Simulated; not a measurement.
# C₆H₁₅BN₂: single points with varied inputs, part 2 of 2

Gaussian basis; the settings change from run to run. The steps go on from the part before.

### 8 revPBE0/pcseg-2

Options: charge -1, multiplicity 2, finite nuclei.

The input, in.yaml:

```yaml
crystal:
  periodic: [false, false, false]
  atoms:
    - {symbol: C, position_ang: [0.499311, -0.049429, -2.490779]}
    - {symbol: C, position_ang: [0.182715, -0.010875, -1.040654]}
    - {symbol: N, position_ang: [-0.120842, -1.019527, -0.244699]}
    - {symbol: C, position_ang: [0.116756, -2.411552, -0.443993]}
    - {symbol: B, position_ang: [-0.210682, 0.015055, 0.981211]}
    - {symbol: C, position_ang: [-1.689295, 0.228630, 1.551453]}
    - {symbol: C, position_ang: [0.964233, -0.174742, 2.050220]}
    - {symbol: N, position_ang: [0.158668, 1.020034, -0.217963]}
    - {symbol: C, position_ang: [0.050830, 2.413393, -0.498372]}
    - {symbol: H, position_ang: [0.452799, 0.946040, -2.930328]}
    - {symbol: H, position_ang: [-0.200258, -0.699765, -3.018434]}
    - {symbol: H, position_ang: [1.507406, -0.443284, -2.645477]}
    - {symbol: H, position_ang: [0.172315, -2.656430, -1.508604]}
    - {symbol: H, position_ang: [-0.695061, -2.998288, -0.007411]}
    - {symbol: H, position_ang: [1.052607, -2.737115, 0.027658]}
    - {symbol: H, position_ang: [-2.439937, 0.332064, 0.760488]}
    - {symbol: H, position_ang: [-1.745627, 1.124997, 2.179589]}
    - {symbol: H, position_ang: [-1.996225, -0.611143, 2.184075]}
    - {symbol: H, position_ang: [0.788411, -1.056722, 2.676590]}
    - {symbol: H, position_ang: [1.025100, 0.680664, 2.731510]}
    - {symbol: H, position_ang: [1.949259, -0.291961, 1.585475]}
    - {symbol: H, position_ang: [0.720860, 2.983218, 0.150900]}
    - {symbol: H, position_ang: [-0.968728, 2.778301, -0.325499]}
    - {symbol: H, position_ang: [0.320084, 2.637939, -1.533755]}
basis:
  gaussian: {orbitals: pcseg-2, nuclear_model: gaussian}
total_charge: -1
magnetization: {spin_polarized: true, initial_magnetization: 1}
hamiltonian: {xc: {name: revPBE0}}
output: {forces: true}
```

Command:

```
> dft run in.yaml --threads 4 --pin off --events-out ev --progress --plain --max-ram 66560MiB --backend cuda --devices 0, --max-vram 37GiB
```

Standard output (excerpt; [...] marks lines left out):

```text
Functional definition: revPBE0
  name "revPBE0"
  cite "Zhang & Yang, Phys. Rev. Lett. 80, 890 (1998) doi:10.1103/PhysRevLett.80.890"
  cite "Adamo & Barone, J. Chem. Phys. 110, 6158 (1999) doi:10.1063/1.478522"
  cite "Perdew, Burke & Ernzerhof, Phys. Rev. Lett. 77, 3865 (1996) doi:10.1103/PhysRevLett.77.3865"
[...]
2222 factors; their error is unknown
[...]
mean field -10122.27028373 eV, -371.9865718057 hartree, gradient 1.1e-5 eV, S^2 0.750369; 9 other end points of the search recorded, 0 dependent functions left out
[...]
reference -10122.27035043 eV, -371.9865742569 hartree; 36, 35 occupied and 444, 445 virtual orbitals, 2222 factors
Total energy: -10122.27035043 eV, -371.9865742569 hartree
Atom 0 at     0.499311    -0.049429    -2.490779 Å, force    -0.048140     0.041166     0.007317 eV/Å
[...]
Atom 14 at     1.052607    -2.737115     0.027658 Å, force     0.079263    -0.032493    -0.022168 eV/Å
Atom 15 at    -2.439937     0.332064     0.760488 Å, force    -0.001736    -0.000416    -0.030271 eV/Å
Atom 16 at    -1.745627     1.124997     2.179589 Å, force    -0.022563     0.064783     0.032743 eV/Å
Atom 17 at    -1.996225    -0.611143     2.184075 Å, force    -0.037950    -0.076375     0.044369 eV/Å
Atom 18 at     0.788411    -1.056722     2.676590 Å, force     0.008593    -0.068304     0.041248 eV/Å
Atom 19 at     1.025100     0.680664     2.731510 Å, force     0.021013     0.085796     0.060631 eV/Å
Atom 20 at     1.949259    -0.291961     1.585475 Å, force     0.008613    -0.000652    -0.030200 eV/Å
Atom 21 at     0.720860     2.983218     0.150900 Å, force     0.099344     0.080757     0.088212 eV/Å
Atom 22 at    -0.968728     2.778301    -0.325499 Å, force    -0.069220     0.051199    -0.025907 eV/Å
Atom 23 at     0.320084     2.637939    -1.533755 Å, force     0.011810     0.049239    -0.107015 eV/Å
Dipole moment:    -0.185861     0.117848     0.536294 e Å
```

Run time: 7 s. Hardware: 1 × H100 (card shared with other runs) with 4 threads of AMD EPYC 7R13, shared host.

Largest force 0.420 eV/Å, ⟨S²⟩ 0.750.

### 9 revPBE0/cc-pVDZ

in.yaml: that of step 8 with these lines changed.

```diff
@@ -28,6 +28,3 @@
 basis:
-  gaussian: {orbitals: pcseg-2, nuclear_model: gaussian}
-total_charge: -1
-magnetization: {spin_polarized: true, initial_magnetization: 1}
+  gaussian: {orbitals: cc-pVDZ}
 hamiltonian: {xc: {name: revPBE0}}
-output: {forces: true}
```

Command:

```
> dft run in.yaml --threads 4 --pin off --events-out ev --progress --plain --max-ram 66560MiB --backend cpu
```

Standard output (excerpt; [...] marks lines left out):

```text
Functional definition: revPBE0
  name "revPBE0"
  cite "Zhang & Yang, Phys. Rev. Lett. 80, 890 (1998) doi:10.1103/PhysRevLett.80.890"
  cite "Adamo & Barone, J. Chem. Phys. 110, 6158 (1999) doi:10.1063/1.478522"
  cite "Perdew, Burke & Ernzerhof, Phys. Rev. Lett. 77, 3865 (1996) doi:10.1103/PhysRevLett.77.3865"
[...]
2554 factors; their error is unknown
[...]
mean field -10120.67294651 eV, -371.9278707456 hartree, gradient 5.0e-5 eV, S^2 0.000000; 0 other end points of the search recorded, 0 dependent functions left out
reference -10120.67298930 eV, -371.9278723181 hartree; 35, 35 occupied and 166, 166 virtual orbitals, 2554 factors
Total energy: -10120.67298930 eV, -371.9278723181 hartree
```

It took 3.3 s on 4 threads of AMD EPYC 7R13, shared host.

### 10 r2SCAN/x2c-TZVPPall

Options: charge -1, multiplicity 2, D3(BJ) with three-body dispersion, high accuracy, the search for lower states set to light.

in.yaml: that of step 9 with these lines changed.

```diff
@@ -28,3 +28,8 @@
 basis:
-  gaussian: {orbitals: cc-pVDZ}
-hamiltonian: {xc: {name: revPBE0}}
+  gaussian: {orbitals: x2c-TZVPPall}
+total_charge: -1
+magnetization: {spin_polarized: true, initial_magnetization: 1}
+hamiltonian: {xc: {name: r2SCAN}, dispersion: d3bjatm}
+accuracy: high
+scf: {lower_state_search: light}
+output: {forces: true}
```

Command:

```
> dft run in.yaml --threads 4 --pin off --events-out ev --progress --plain --max-ram 66560MiB --backend cuda --devices 0, --max-vram 37GiB
```

Standard output (excerpt; [...] marks lines left out):

```text
Functional definition: r2SCAN
  name "r2SCAN"
  cite "Furness, Kaplan, Ning, Perdew & Sun, J. Phys. Chem. Lett. 11, 8208 (2020) doi:10.1021/acs.jpclett.0c02405"
  cite "Furness, Kaplan, Ning, Perdew & Sun, J. Phys. Chem. Lett. 11, 9248 (2020) doi:10.1021/acs.jpclett.0c03077"
  parent r2scan
[...]
8991 factors; integrals over basis functions are off by at most 1.8e-7 eV
[...]
mean field -10124.41001060 eV, -372.0652053178 hartree, gradient 5.1e-8 eV, S^2 0.753873; 8 other end points of the search recorded, 0 dependent functions left out
[...]
reference -10124.41001488 eV, -372.0652054751 hartree; 36, 35 occupied and 453, 454 virtual orbitals, 8991 factors
Total energy: -10124.59975775 eV, -372.0721783969 hartree
Relativity: scalar
Atom 0 at     0.499311    -0.049429    -2.490779 Å, force    -0.828037     0.203230     0.568772 eV/Å
[...]
Atom 14 at     1.052607    -2.737115     0.027658 Å, force    -0.006767    -0.159790    -0.067644 eV/Å
Atom 15 at    -2.439937     0.332064     0.760488 Å, force     0.007690     0.034968    -0.080809 eV/Å
Atom 16 at    -1.745627     1.124997     2.179589 Å, force    -0.028540     0.065524     0.024811 eV/Å
Atom 17 at    -1.996225    -0.611143     2.184075 Å, force    -0.028681    -0.086260     0.059870 eV/Å
Atom 18 at     0.788411    -1.056722     2.676590 Å, force    -0.026609    -0.157257     0.101567 eV/Å
Atom 19 at     1.025100     0.680664     2.731510 Å, force     0.033008     0.151090     0.102705 eV/Å
Atom 20 at     1.949259    -0.291961     1.585475 Å, force    -0.009689     0.018302    -0.061529 eV/Å
Atom 21 at     0.720860     2.983218     0.150900 Å, force     0.037302     0.069049     0.064636 eV/Å
Atom 22 at    -0.968728     2.778301    -0.325499 Å, force    -0.508094     0.222734    -0.018445 eV/Å
Atom 23 at     0.320084     2.637939    -1.533755 Å, force    -0.020158    -0.004820    -0.132896 eV/Å
Dipole moment:    -0.118628    -0.036943    -0.010411 e Å
```

It took 32 s on 1 × H100 (card shared with other runs) with 4 threads of AMD EPYC 7R13, shared host; peak host memory 2.6 GiB.

Largest force 2.942 eV/Å, ⟨S²⟩ 0.754.

### 11 All runs side by side

```csv
level,charge,multiplicity,geometry,functions,energy (eV),time
MP2/aug-cc-pVTZ,0,3,relaxed,759,-10103.153,49 s
B97/def2-mTZVP,1,2,relaxed,216,-10115.906,25 s
B97M-V/def2-mTZVPP,-1,2,scaled,256,-10123.318,30 s
r2SCANh/def2-TZVP,0,1,relaxed,369,-10121.691,2.4 s
HSE06/pcseg-2,0,1,shaken,480,-10114.191,4.8 s
PBEsol/cc-pVTZ-DK,0,1,relaxed,480,-10075.433,3.7 s
revPBE0/pcseg-2,-1,2,relaxed,480,-10122.270,7 s
revPBE0/cc-pVDZ,0,1,relaxed,201,-10120.673,3.3 s
r2SCAN/x2c-TZVPPall,-1,2,relaxed,489,-10124.600,32 s
```

### 12 Summary of results

The summary covers parts 1 to 2.

| quantity | value |
| --- | --- |
| runs | 9 |
| quickest | r2SCANh/def2-TZVP, 2.4 s |
| slowest | MP2/aug-cc-pVTZ, 49 s |
| spread of total energies, same state and geometry | 46.3 eV |

In words: Run time spans a factor of 21, from r2SCANh/def2-TZVP to MP2/aug-cc-pVTZ. The jobs differ in tasks and options as well as level. The totals spread over 46 eV; they can't be compared across methods or bases.
